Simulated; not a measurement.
# Li2O: a point defect seen from the nuclei (Cs on a Li site), part 2 of 4

Aim: the field gradients at and around a point defect: Cs on a Li site in Li2O, cell charge 0. The cell is a supercell built from a computed entry of the Materials Project. Planned: a single point, then a relaxation, then a check of width with dispersion, then r2SCAN.

DFT, PBE, plane-wave PAW, default files, scalar-relativistic, as far as a step names no other. The steps go on from the part before.

### 3 Ions relaxed

Edit input.yaml of step 2 so:

```diff
@@ -44 +44,4 @@
     contact_densities: true
+relax:
+  f_tol: 0.03
+  max_steps: 40
```

The run is started by

```sh
$ dft run input.yaml --threads 1 --pin off --max-ram 2560MiB --backend cpu --events-out ev --progress --plain --runs-dir out
```

Standard output:

```text
Warning: output.stress: scf.convergence.dr2_threshold = 1e-7 eV (the SCF's general default) is looser than the 2.4e-9 eV advised for a printed stress (1e-10 eV for each atom of the cell: 24). What an SCF threshold leaves in a stress goes as its square root, and in the free energy as the threshold itself, and one threshold admits the most on a small cell: of the crystals measured, under no hybrid functional and no lock of the moments, on runs that ended without the residual-converged pass, on stresses that held no estimate of that error, the worst erred by over 100 MPa in a component at 1e-7 eV an atom and by under 5 at 1e-10. Every solve of this run answers to scf.convergence.dr2_threshold, and the tensor of one is reported: a single SCF on the reported geometry and on this run's grids (its basis.xc_grid and basis.ecutrho_ratio typed), with scf.convergence.dr2_threshold at 2.4e-9 eV or tighter, prints it and tightens no other solve. Else set scf.convergence.dr2_threshold to 2.4e-9 eV or tighter. The threshold is an SCF's pass mark: one that does not reach it within its budget of iterations ends unconverged, or closes short of it on a stop that the run arms, and scf.convergence.dr2_threshold's page says what that costs each kind of run
Warning: RAYON_NUM_THREADS=1 ignored (pool sized by the plan → 1); use --threads N
Cs: output.efg is read without spin–orbit coupling, which moves field gradients at and beside such atoms by some per cent and up to a factor of two; PAW files take it under magnetization.noncollinear and magnetization.spin_orbit
Engine: dft, aarch64-unknown-linux-gnu
Pseudopotentials: kind: paw
Pseudopotential: Cs, paw, valence charge 9, recommended cutoff 420 eV (normal), Cs.paw
Pseudopotential: Li, paw, valence charge 3, recommended cutoff 420 eV (normal), Li.paw
Pseudopotential: O, paw, valence charge 6, recommended cutoff 420 eV (normal), O.paw
Functional definition: PBE
  parameter kappa = 0.804
  parameter beta = 0.06672455060314922
  exchange = pbe_x(kappa = kappa, mu = beta*pi^2/3)
  correlation = pbe_c(beta = beta)
Crystal: 24 atoms, lattice volume = 201.571 Å³
Basis set: ecut = 420 eV, 3839 PW (Γ), exchange–correlation on 90×90×90 points (8 copies of the dense FFT grid, shifted against one another)
Bands: 75, of which v1, the nominal top of the filled ones, is band 51 counted from 1 (50 counted from 0)
Symmetry: 24 space group operations
Space group: F-43m (ITA 216), of the structure as read, at distance tolerance 5.9e-5 Å
k-points: 8 of 64 (time reversal used)
Non-local potential: Cs, projectors of the file, l = 0: 3, l = 1: 2, l = 2: 2, l = 3: 2
Non-local potential: Li, projectors of the file, l = 0: 3, l = 1: 2, l = 2: 1
Non-local potential: O, projectors of the file, l = 0: 2, l = 1: 2, l = 2: 1
PAW form: soft (Blöchl's): semilocal exchange-correlation on the pseudo side does not see the compensation charge
PAW one-centre angular grid: Cs, 194 points (default); XC on 64 Gauss nodes
PAW one-centre angular grid: Li, 110 points (default); XC on 64 Gauss nodes
PAW one-centre angular grid: O, 110 points (default); XC on 64 Gauss nodes
Initial density: superposition of atomic densities (neutral atoms: chi_scale 0, normalization atom), corrected by the library's trained network
Initial wavefunctions: pseudopotential atomic-orbital guess
Functional: x = pbe(κ = 0.804, μ = 0.2195149727645171), c = pbe(β = 0.06672455060314922)
SCF iter   1: F=—  HF=-13290.202832 eV  |F-HF|=—  |Δ(HF+E_count)|=         —  Δρ=1.21e-2  dr2=3.57e-1  ethr=1.77e-3  ⟨swp⟩=7.8  Hψ=3049  notcnv=0  defer=56
preconditioner: auto → Resta (q_TF=auto, 2.435 Å⁻¹)  ε∞=3.2  [insulator: Δε(μ)=2.727 eV  Ē_g=14.680 eV  σ=0.010 eV  W_gap=1.00  n_scr=58 (ndim 8)  ℏωp=21.9 eV  f_vac=0.000  D(μ)=0.00/eV (n_scr^D=0)  ε∞_Penn≈3.2]
SCF iter   2: F=—  HF=-13290.129228 eV  |F-HF|=—  |Δ(HF+E_count)|=   7.36e-2  Δρ=5.58e-3  dr2=1.03e-1  ethr=3.50e-4  ⟨swp⟩=2.0  Hψ=756  notcnv=0  defer=132
SCF iter   3: F=—  HF=-13290.109254 eV  |F-HF|=—  |Δ(HF+E_count)|=   2.00e-2  Δρ=1.12e-3  dr2=6.40e-3  ethr=1.01e-4  ⟨swp⟩=2.5  Hψ=733  notcnv=0  defer=132
SCF iter   4: F=—  HF=-13290.107707 eV  |F-HF|=—  |Δ(HF+E_count)|=   1.55e-3  Δρ=4.22e-4  dr2=6.62e-4  ethr=6.27e-6  ⟨swp⟩=2.0  Hψ=800  notcnv=0  defer=132
SCF iter   5: F=—  HF=-13290.107494 eV  |F-HF|=—  |Δ(HF+E_count)|=   2.13e-4  Δρ=1.08e-4  dr2=3.77e-5  ethr=6.49e-7  ⟨swp⟩=2.0  Hψ=718  notcnv=0  defer=132
SCF iter   6: F=-13290.107490 eV  HF=-13290.107490 eV  |F-HF|=2.24e-7  |Δ(HF+E_count)|=   3.39e-6  Δρ=3.21e-5  dr2=2.10e-6  ethr=2.21e-8  ⟨swp⟩=4.0  Hψ=1708  notcnv=0
SCF 1 converged in 6 iterations: F = -13290.107490 eV  dr2 = 2.10e-6
relax step   1: F+E_penalty+E_count = -13290.10749021 eV  Δ(F+E_penalty+E_count) = +0.000e0 eV  max|allowed force component| = 5.593e0 eV/Å  Δτ_max = 0.0000 Å  (6 SCF iters, dr2 threshold 2.25e-5 eV, accepted)
Initial density: handed on by an earlier stage of this run
Initial wavefunctions: those handed on with the density
iter 1 solved again at ethr=2.89e-4 eV; its pass at ethr=3.10e-3 eV (dr2=2.95e-1 eV) is discarded
SCF iter   1: F=—  HF=-13295.227745 eV  |F-HF|=—  |Δ(HF+E_count)|=         —  Δρ=1.42e-2  dr2=2.88e-1  ethr=2.89e-4  ⟨swp⟩=1.0  Hψ=2313  notcnv=0  defer=131
preconditioner: auto → Resta (q_TF=auto, 2.435 Å⁻¹)  ε∞=3.2  [insulator: Δε(μ)=3.687 eV  Ē_g=15.019 eV  σ=0.010 eV  W_gap=1.00  n_scr=58 (ndim 8)  ℏωp=22.2 eV  f_vac=0.000  D(μ)=0.00/eV (n_scr^D=0)  ε∞_Penn≈3.2]
SCF iter   2: F=—  HF=-13295.173442 eV  |F-HF|=—  |Δ(HF+E_count)|=   5.43e-2  Δρ=6.28e-3  dr2=5.88e-2  ethr=2.82e-4  ⟨swp⟩=2.0  Hψ=658  notcnv=0  defer=131
SCF iter   3: F=—  HF=-13295.165452 eV  |F-HF|=—  |Δ(HF+E_count)|=   7.99e-3  Δρ=1.05e-3  dr2=1.91e-3  ethr=5.76e-5  ⟨swp⟩=2.1  Hψ=833  notcnv=0  defer=140
SCF iter   4: F=—  HF=-13295.165539 eV  |F-HF|=—  |Δ(HF+E_count)|=   8.75e-5  Δρ=2.16e-4  dr2=1.28e-4  ethr=1.87e-6  ⟨swp⟩=2.5  Hψ=745  notcnv=0  defer=140
iter 5 did not close the SCF: its close was put off for the readings that it lacked (scf_convergence_deferred on its scf_iter line)
SCF iter   5: F=-13295.165574 eV  HF=-13295.165575 eV  |F-HF|=1.02e-6  |Δ(HF+E_count)|=   3.54e-5  Δρ=3.76e-5  dr2=5.52e-6  ethr=1.25e-7  ⟨swp⟩=2.0  Hψ=738  notcnv=0  defer=140
SCF iter   6: F=-13295.165576 eV  HF=-13295.165576 eV  |F-HF|=8.37e-8  |Δ(HF+E_count)|=   8.65e-7  Δρ=8.69e-6  dr2=2.83e-7  ethr=5.41e-9  ⟨swp⟩=2.0  Hψ=1348  notcnv=0
SCF 2 converged in 6 iterations: F = -13295.165576 eV  dr2 = 2.83e-7
relax step   2: F+E_penalty+E_count = -13295.16557568 eV  Δ(F+E_penalty+E_count) = -5.058e0 eV  max|allowed force component| = 1.782e0 eV/Å  Δτ_max = 0.1951 Å  (6 SCF iters, dr2 threshold 1.00e-4 eV, accepted)
SCF iter   1: F=—  HF=-13296.355699 eV  |F-HF|=—  |Δ(HF+E_count)|=         —  Δρ=1.01e-2  dr2=3.68e-1  ethr=1.70e-3  ⟨swp⟩=4.2  Hψ=1502  notcnv=0  defer=78
preconditioner: auto → Resta (q_TF=auto, 2.435 Å⁻¹)  ε∞=3.2  [insulator: Δε(μ)=3.725 eV  Ē_g=14.869 eV  σ=0.010 eV  W_gap=1.00  n_scr=58 (ndim 8)  ℏωp=22.2 eV  f_vac=0.000  D(μ)=0.00/eV (n_scr^D=0)  ε∞_Penn≈3.2]
SCF iter   2: F=—  HF=-13296.272986 eV  |F-HF|=—  |Δ(HF+E_count)|=   8.27e-2  Δρ=4.78e-3  dr2=8.68e-2  ethr=3.60e-4  ⟨swp⟩=2.0  Hψ=750  notcnv=0  defer=151
SCF iter   3: F=—  HF=-13296.250248 eV  |F-HF|=—  |Δ(HF+E_count)|=   2.27e-2  Δρ=6.60e-4  dr2=1.11e-3  ethr=8.51e-5  ⟨swp⟩=2.2  Hψ=686  notcnv=0  defer=151
SCF iter   4: F=—  HF=-13296.250071 eV  |F-HF|=—  |Δ(HF+E_count)|=   1.77e-4  Δρ=2.41e-4  dr2=1.31e-4  ethr=1.09e-6  ⟨swp⟩=2.1  Hψ=957  notcnv=0  defer=146
iter 5 did not close the SCF: its close was put off for the readings that it lacked (scf_convergence_deferred on its scf_iter line)
SCF iter   5: F=-13296.250051 eV  HF=-13296.250053 eV  |F-HF|=2.50e-6  |Δ(HF+E_count)|=   1.78e-5  Δρ=3.60e-5  dr2=5.46e-6  ethr=1.28e-7  ⟨swp⟩=2.0  Hψ=740  notcnv=0  defer=146
SCF iter   6: F=-13296.250052 eV  HF=-13296.250053 eV  |F-HF|=1.96e-7  |Δ(HF+E_count)|=   5.26e-7  Δρ=9.14e-6  dr2=3.89e-7  ethr=5.35e-9  ⟨swp⟩=2.0  Hψ=1375  notcnv=0
SCF 3 converged in 6 iterations: F = -13296.250052 eV  dr2 = 3.89e-7
relax step   3: F+E_penalty+E_count = -13296.25005248 eV  Δ(F+E_penalty+E_count) = -1.084e0 eV  max|allowed force component| = 4.497e-1 eV/Å  Δτ_max = 0.1108 Å  (6 SCF iters, dr2 threshold 1.00e-4 eV, accepted)
[... 9 lines left out ...]
relax step   4: F+E_penalty+E_count = -13296.37536791 eV  Δ(F+E_penalty+E_count) = -1.253e-1 eV  max|allowed force component| = 2.488e-1 eV/Å  Δτ_max = 0.0316 Å  (6 SCF iters, dr2 threshold 1.29e-5 eV, accepted)
[... 9 lines left out ...]
relax step   5: F+E_penalty+E_count = -13296.42342427 eV  Δ(F+E_penalty+E_count) = -4.806e-2 eV  max|allowed force component| = 1.628e-2 eV/Å  Δτ_max = 0.0367 Å  (6 SCF iters, dr2 threshold 3.94e-6 eV, accepted)
iter 1 solved again at ethr=6.44e-11 eV; its pass at ethr=3.10e-3 eV (dr2=6.57e-8 eV) is discarded
SCF iter   1: F=—  HF=-13296.423161 eV  |F-HF|=—  |Δ(HF+E_count)|=         —  Δρ=5.31e-6  dr2=6.52e-8  ethr=6.44e-11  ⟨swp⟩=1.0  Hψ=1457  notcnv=0  defer=151
preconditioner: auto → Resta (q_TF=auto, 2.435 Å⁻¹)  ε∞=3.2  [insulator: Δε(μ)=3.680 eV  Ē_g=14.822 eV  σ=0.010 eV  W_gap=1.00  n_scr=58 (ndim 8)  ℏωp=22.2 eV  f_vac=0.000  D(μ)=0.00/eV (n_scr^D=0)  ε∞_Penn≈3.2]
SCF iter   2: F=—  HF=-13296.423424 eV  |F-HF|=—  |Δ(HF+E_count)|=   2.63e-4  Δρ=2.78e-6  dr2=3.34e-8  ethr=6.39e-11  ⟨swp⟩=2.0  Hψ=1811  notcnv=0
iter 3 did not close the SCF: its close was put off for the readings that it lacked (scf_convergence_deferred on its scf_iter line)
SCF iter   3: F=-13296.423424 eV  HF=-13296.423424 eV  |F-HF|=5.77e-9  |Δ(HF+E_count)|=  6.48e-10  Δρ=1.56e-6  dr2=1.39e-8  ethr=3.27e-11  ⟨swp⟩=1.0  Hψ=447  notcnv=0  defer=151
iter 4 did not close the SCF: its close was put off for the readings that it lacked (scf_convergence_deferred on its scf_iter line)
SCF iter   4: F=-13296.423424 eV  HF=-13296.423424 eV  |F-HF|=2.51e-10  |Δ(HF+E_count)|=   1.44e-9  Δρ=5.91e-7  dr2=3.79e-10  ethr=1.36e-11  ⟨swp⟩=2.1  Hψ=710  notcnv=0  defer=151
iter 5 did not close the SCF: its close was put off for the readings that it lacked (scf_convergence_deferred on its scf_iter line)
SCF iter   5: F=-13296.423424 eV  HF=-13296.423424 eV  |F-HF|=5.82e-11  |Δ(HF+E_count)|=  2.91e-10  Δρ=2.84e-7  dr2=9.05e-11  ethr=1.00e-12  ⟨swp⟩=1.0  Hψ=447  notcnv=0  defer=151
SCF iter   6: F=-13296.423424 eV  HF=-13296.423424 eV  |F-HF|=7.28e-12  |Δ(HF+E_count)|=  8.00e-11  Δρ=1.08e-7  dr2=1.39e-11  ethr=1.00e-12  ⟨swp⟩=1.0  Hψ=1079  notcnv=0
SCF 6 converged in 6 iterations: F = -13296.423424 eV  dr2 = 1.39e-11
relax step   6: F+E_penalty+E_count = -13296.42342429 eV  Δ(F+E_penalty+E_count) = -2.010e-8 eV  max|allowed force component| = 1.626e-2 eV/Å  Δτ_max = 0.0000 Å  (6 SCF iters, accepted)
NSCF: frozen V_eff on 8 k-points
the band table was solved once a step of the walk had ended and its energy, with any forces and stress, was formed, with the checks that follow a solve (3091 applications of the Hamiltonian). They found nothing against the state; the energy, forces and stress were not computed again (output.eigenvalues in the input reference)
SCF converged after 6 iterations
Free energy (F): -13296.423424 eV
Harris-Foulkes:  -13296.423424 eV  (|F-HF|=7.28e-12)
Internal energy: -13296.423424 eV  (E = F + TS)
E sigma→0 (E₀):  -13296.423424 eV
Fermi energy:    7.862576 eV
--- Per-component energies (eV) ---
[... 14 lines left out ...]
--- Forces (eV/Å), atoms counted from 1 ---
  atom   1  Cs     0.00000000    -0.00000000     0.00000000
  atom   2  Li     0.00000000    -0.00000000     0.00949622
  atom   3  Li     0.00000000     0.00949622    -0.00000000
  atom   4  Li    -0.00949622     0.00000000     0.00000000
  atom   5  Li     0.00949622    -0.00000000     0.00000000
  atom   6  Li     0.00000000    -0.00949622    -0.00000000
  atom   7  Li     0.00000000    -0.00000000    -0.00949622
  atom   8  Li     0.00000000    -0.00000000    -0.00000000
  atom   9  Li    -0.00000000     0.00000000     0.00000000
  atom  10  Li    -0.00000000     0.00000000     0.01626123
  atom  11  Li    -0.00000000     0.01626123     0.00000000
  atom  12  Li    -0.01626123     0.00000000     0.00000000
  atom  13  Li     0.01626123     0.00000000     0.00000000
  atom  14  Li    -0.00000000    -0.01626123    -0.00000000
  atom  15  Li    -0.00000000     0.00000000    -0.01626123
  atom  16  Li     0.00000000    -0.00000000     0.00000000
  atom  17  O     -0.00150482    -0.00150482    -0.00150482
  atom  18  O      0.00150482     0.00150482    -0.00150482
  atom  19  O      0.00150482    -0.00150482     0.00150482
  atom  20  O     -0.00477772     0.00477772     0.00477772
  atom  21  O     -0.00150482     0.00150482     0.00150482
  atom  22  O      0.00477772    -0.00477772     0.00477772
  atom  23  O      0.00477772     0.00477772    -0.00477772
  atom  24  O     -0.00477772    -0.00477772    -0.00477772
  max |Σ_I F_I| component: 2.34e-17 eV/Å
--- Stress (GPa, compression-positive) ---
       17.125876       0.000000      -0.000000
       -0.000000      17.125876       0.000000
       -0.000000       0.000000      17.125876
  P = ⅓ Tr σ = 17.1259 GPa (171.259 kbar)
--- PAW observables at the nuclei: V_zz in 10²¹ V/m², potentials from the cell's mean, atoms counted from 1 ---
  atom   1  Cs V_zz =    +0.000000   η = 0.0000   by run symmetry: forbidden   C_q = -0.0000 MHz
            electrostatic potential = -9375.168725 V   contact ρ = 1900645.135183 e/Å³
  atom   2  Li V_zz =    +0.157699   η = 0.7049   by run symmetry: allowed   C_q = -0.1529 MHz
            electrostatic potential = -169.610719 V   contact ρ = 94.762895 e/Å³
  atom   3  Li V_zz =    +0.157699   η = 0.7049   by run symmetry: allowed   C_q = -0.1529 MHz
            electrostatic potential = -169.610719 V   contact ρ = 94.762895 e/Å³
  atom   4  Li V_zz =    +0.157699   η = 0.7049   by run symmetry: allowed   C_q = -0.1529 MHz
            electrostatic potential = -169.610719 V   contact ρ = 94.762895 e/Å³
  atom   5  Li V_zz =    +0.157699   η = 0.7049   by run symmetry: allowed   C_q = -0.1529 MHz
            electrostatic potential = -169.610719 V   contact ρ = 94.762895 e/Å³
  atom   6  Li V_zz =    +0.157699   η = 0.7049   by run symmetry: allowed   C_q = -0.1529 MHz
            electrostatic potential = -169.610719 V   contact ρ = 94.762895 e/Å³
  atom   7  Li V_zz =    +0.157699   η = 0.7049   by run symmetry: allowed   C_q = -0.1529 MHz
            electrostatic potential = -169.610719 V   contact ρ = 94.762895 e/Å³
  atom   8  Li V_zz =    -0.000000   η = 0.0000   by run symmetry: forbidden   C_q = +0.0000 MHz
            electrostatic potential = -168.572763 V   contact ρ = 94.788369 e/Å³
  atom   9  Li V_zz =    +0.000000   η = 0.0000   by run symmetry: forbidden   C_q = -0.0000 MHz
            electrostatic potential = -168.832448 V   contact ρ = 94.621780 e/Å³
  atom  10  Li V_zz =    -0.223749   η = 0.7657   by run symmetry: allowed   C_q = +0.2170 MHz
            electrostatic potential = -168.610755 V   contact ρ = 94.706046 e/Å³
  atom  11  Li V_zz =    -0.223749   η = 0.7657   by run symmetry: allowed   C_q = +0.2170 MHz
            electrostatic potential = -168.610755 V   contact ρ = 94.706046 e/Å³
  atom  12  Li V_zz =    -0.223749   η = 0.7657   by run symmetry: allowed   C_q = +0.2170 MHz
            electrostatic potential = -168.610755 V   contact ρ = 94.706046 e/Å³
  atom  13  Li V_zz =    -0.223749   η = 0.7657   by run symmetry: allowed   C_q = +0.2170 MHz
            electrostatic potential = -168.610755 V   contact ρ = 94.706046 e/Å³
  atom  14  Li V_zz =    -0.223749   η = 0.7657   by run symmetry: allowed   C_q = +0.2170 MHz
            electrostatic potential = -168.610755 V   contact ρ = 94.706046 e/Å³
  atom  15  Li V_zz =    -0.223749   η = 0.7657   by run symmetry: allowed   C_q = +0.2170 MHz
            electrostatic potential = -168.610755 V   contact ρ = 94.706046 e/Å³
  atom  16  Li V_zz =    -0.000000   η = 0.0000   by run symmetry: forbidden   C_q = +0.0000 MHz
            electrostatic potential = -172.901689 V   contact ρ = 95.456668 e/Å³
  atom  17  O  V_zz =    +0.478827   η = 0.0000   by run symmetry: allowed   C_q = -0.2962 MHz
            electrostatic potential = -621.181282 V   contact ρ = 2155.109238 e/Å³
  atom  18  O  V_zz =    +0.478827   η = 0.0000   by run symmetry: allowed   C_q = -0.2962 MHz
            electrostatic potential = -621.181282 V   contact ρ = 2155.109238 e/Å³
  atom  19  O  V_zz =    +0.478827   η = 0.0000   by run symmetry: allowed   C_q = -0.2962 MHz
            electrostatic potential = -621.181282 V   contact ρ = 2155.109238 e/Å³
  atom  20  O  V_zz =    -6.346453   η = 0.0000   by run symmetry: allowed   C_q = +3.9254 MHz
            electrostatic potential = -622.628991 V   contact ρ = 2155.958382 e/Å³
  atom  21  O  V_zz =    +0.478827   η = 0.0000   by run symmetry: allowed   C_q = -0.2962 MHz
            electrostatic potential = -621.181282 V   contact ρ = 2155.109238 e/Å³
  atom  22  O  V_zz =    -6.346453   η = 0.0000   by run symmetry: allowed   C_q = +3.9254 MHz
            electrostatic potential = -622.628991 V   contact ρ = 2155.958382 e/Å³
  atom  23  O  V_zz =    -6.346453   η = 0.0000   by run symmetry: allowed   C_q = +3.9254 MHz
            electrostatic potential = -622.628991 V   contact ρ = 2155.958382 e/Å³
  atom  24  O  V_zz =    -6.346453   η = 0.0000   by run symmetry: allowed   C_q = +3.9254 MHz
            electrostatic potential = -622.628991 V   contact ρ = 2155.958382 e/Å³
--- Band table (eV; the first three rows and the last of 8) ---
[... 4 lines left out ...]
--- Relaxed structure (6 steps of the walk, 6 accepted, 0 SCFs on fresh bases) ---
  F+E_penalty+E_count = -13296.42342429 eV   max|allowed force component| = 1.626e-2 eV/Å
  atoms:
    - { symbol: Cs, position: [0.375, 0.375, 0.375] }
    - { symbol: Li, position: [0.3850290989701051, 0.3850290989701051, 0.8649709010298952] }
    - { symbol: Li, position: [0.3850290989701051, 0.8649709010298952, 0.3850290989701052] }
    - { symbol: Li, position: [0.3850290989701052, 0.864970901029895, 0.864970901029895] }
    - { symbol: Li, position: [0.8649709010298952, 0.3850290989701051, 0.3850290989701052] }
    - { symbol: Li, position: [0.864970901029895, 0.3850290989701052, 0.864970901029895] }
    - { symbol: Li, position: [0.864970901029895, 0.864970901029895, 0.3850290989701052] }
    - { symbol: Li, position: [0.8750000000000001, 0.8750000000000001, 0.8750000000000001] }
    - { symbol: Li, position: [0.125, 0.125, 0.125] }
    - { symbol: Li, position: [0.10733593410503256, 0.10733593410503256, 0.6426640658949676] }
    - { symbol: Li, position: [0.10733593410503256, 0.6426640658949676, 0.10733593410503256] }
    - { symbol: Li, position: [0.10733593410503262, 0.6426640658949675, 0.6426640658949676] }
    - { symbol: Li, position: [0.6426640658949676, 0.10733593410503256, 0.10733593410503256] }
    - { symbol: Li, position: [0.6426640658949675, 0.10733593410503262, 0.6426640658949676] }
    - { symbol: Li, position: [0.6426640658949675, 0.6426640658949675, 0.10733593410503262] }
    - { symbol: Li, position: [0.6250000000000001, 0.6250000000000001, 0.6250000000000001] }
    - { symbol: O, position: [-0.0014808952068218104, -0.0014808952068218117, -0.0014808952068218106] }
    - { symbol: O, position: [-0.001480895206821811, -0.001480895206821811, 0.5044426856204655] }
    - { symbol: O, position: [-0.0014808952068218195, 0.5044426856204655, -0.0014808952068218195] }
    - { symbol: O, position: [-0.057421480751258636, 0.5191404935837529, 0.5191404935837529] }
    - { symbol: O, position: [0.5044426856204655, -0.0014808952068218195, -0.0014808952068218195] }
    - { symbol: O, position: [0.5191404935837529, -0.057421480751258636, 0.5191404935837529] }
    - { symbol: O, position: [0.5191404935837529, 0.5191404935837529, -0.057421480751258636] }
    - { symbol: O, position: [0.5191404935837529, 0.5191404935837529, 0.5191404935837529] }
--- Löwdin populations: 24 sites ---
  site symbol       q [e]
     0     Cs      7.7305
     1     Li      2.2856
     2     Li      2.2856
     3     Li      2.2856
     4     Li      2.2856
     5     Li      2.2856
     6     Li      2.2856
     7     Li      2.2767
     8     Li      2.2694
     9     Li      2.2944
    10     Li      2.2944
    11     Li      2.2944
    12     Li      2.2944
    13     Li      2.2944
    14     Li      2.2944
    15     Li      2.2706
    16      O      7.2798
    17      O      7.2798
    18      O      7.2798
    19      O      7.3127
    20      O      7.2798
    21      O      7.3127
    22      O      7.3127
    23      O      7.3127
  spilling = 0.015713 (of n_electrons = 102.000000)
```

Run time: 56 s. Hardware: 1 thread of Arm Neoverse V1, shared host; peak memory 0.51 GiB.

Relaxation path:

| step | energy change (eV) | largest force component (eV/Å) |
| --- | --- | --- |
| 1 | 0.0000 | 5.593 |
| 2 | -5.0581 | 1.782 |
| 3 | -6.1426 | 0.450 |
| 4 | -6.2679 | 0.249 |
| 5 | -6.3159 | 0.016 |
| 6 | -6.3159 | 0.016 |

Largest displacement: 0.309 Å (atom 23 and its like, O); mean 0.120 Å.

At the end: gap on the mesh 3.68 eV, largest force 0.016 eV/Å, pressure 17.1 GPa.

What changed since step 2 (V_zz in 10²¹ V/m²):

| site | atoms | V_zz, PBE | V_zz, PBE relaxed | η, PBE | η, PBE relaxed |
| --- | --- | --- | --- | --- | --- |
| Cs | 1 | 0.00 | 0.00 | – | – |
| O20 | 20, 22, 23, … | -2.81 | -6.35 | 0.00 | 0.00 |
| Li10 | 10, 11, 12, … | 0.12 | -0.22 | 0.21 | 0.77 |
| Li2 | 2, 3, 4, … | 0.064 | 0.16 | 0.89 | 0.70 |
| O17 | 17, 18, 19, … | -0.18 | 0.48 | 0.00 | 0.00 |
| Li9 | 9 | 0.00 | 0.00 | – | – |
| Li16 | 16 | 0.00 | 0.00 | – | – |
| Li8 | 8 | 0.00 | 0.00 | – | – |

Site by site (atoms counted from 1):

| site | atoms | distance from the defect (Å) | V_zz (10²¹ V/m²) | η | C_Q (MHz) |
| --- | --- | --- | --- | --- | --- |
| Cs | 1 | 0.00 | 0.00 | – | 0 (¹³³Cs) |
| O20 | 20, 22, 23, 24 | 2.32 | -6.35 | 0.00 | 3.93 (¹⁷O) |
| Li10 | 10, 11, 12, 13, … | 2.49 | -0.22 | 0.77 | 0.217 (⁷Li) |
| Li2 | 2, 3, 4, 5, … | 3.29 | 0.16 | 0.70 | -0.153 (⁷Li) |
| O17 | 17, 18, 19, 21 | 3.86 | 0.48 | 0.00 | -0.296 (¹⁷O) |
| Li16 | 16 | 4.03 | 0.00 | – | 0 (⁷Li) |
| Li9 | 9 | 4.03 | 0.00 | – | 0 (⁷Li) |
| Li8 | 8 | 4.65 | 0.00 | – | 0 (⁷Li) |

Direction of the V_zz axis (Cartesian unit vector):

| site | atom | x | y | z |
| --- | --- | --- | --- | --- |
| Li2 | 2 | -0.71 | 0.71 | 0.00 |
| Li10 | 10 | 0.71 | 0.71 | 0.00 |
| O17 | 17 | 0.58 | 0.58 | 0.58 |
| O20 | 20 | -0.58 | 0.58 | 0.58 |

The sizes of the gradients above 0.15 moved by 97 % in the median, over a factor of two at the site that moves most (small gradients counted from 0.15; O17, -0.18 to 0.48), with a change of sign at Li10, O17.

[end of part 2 of 4]
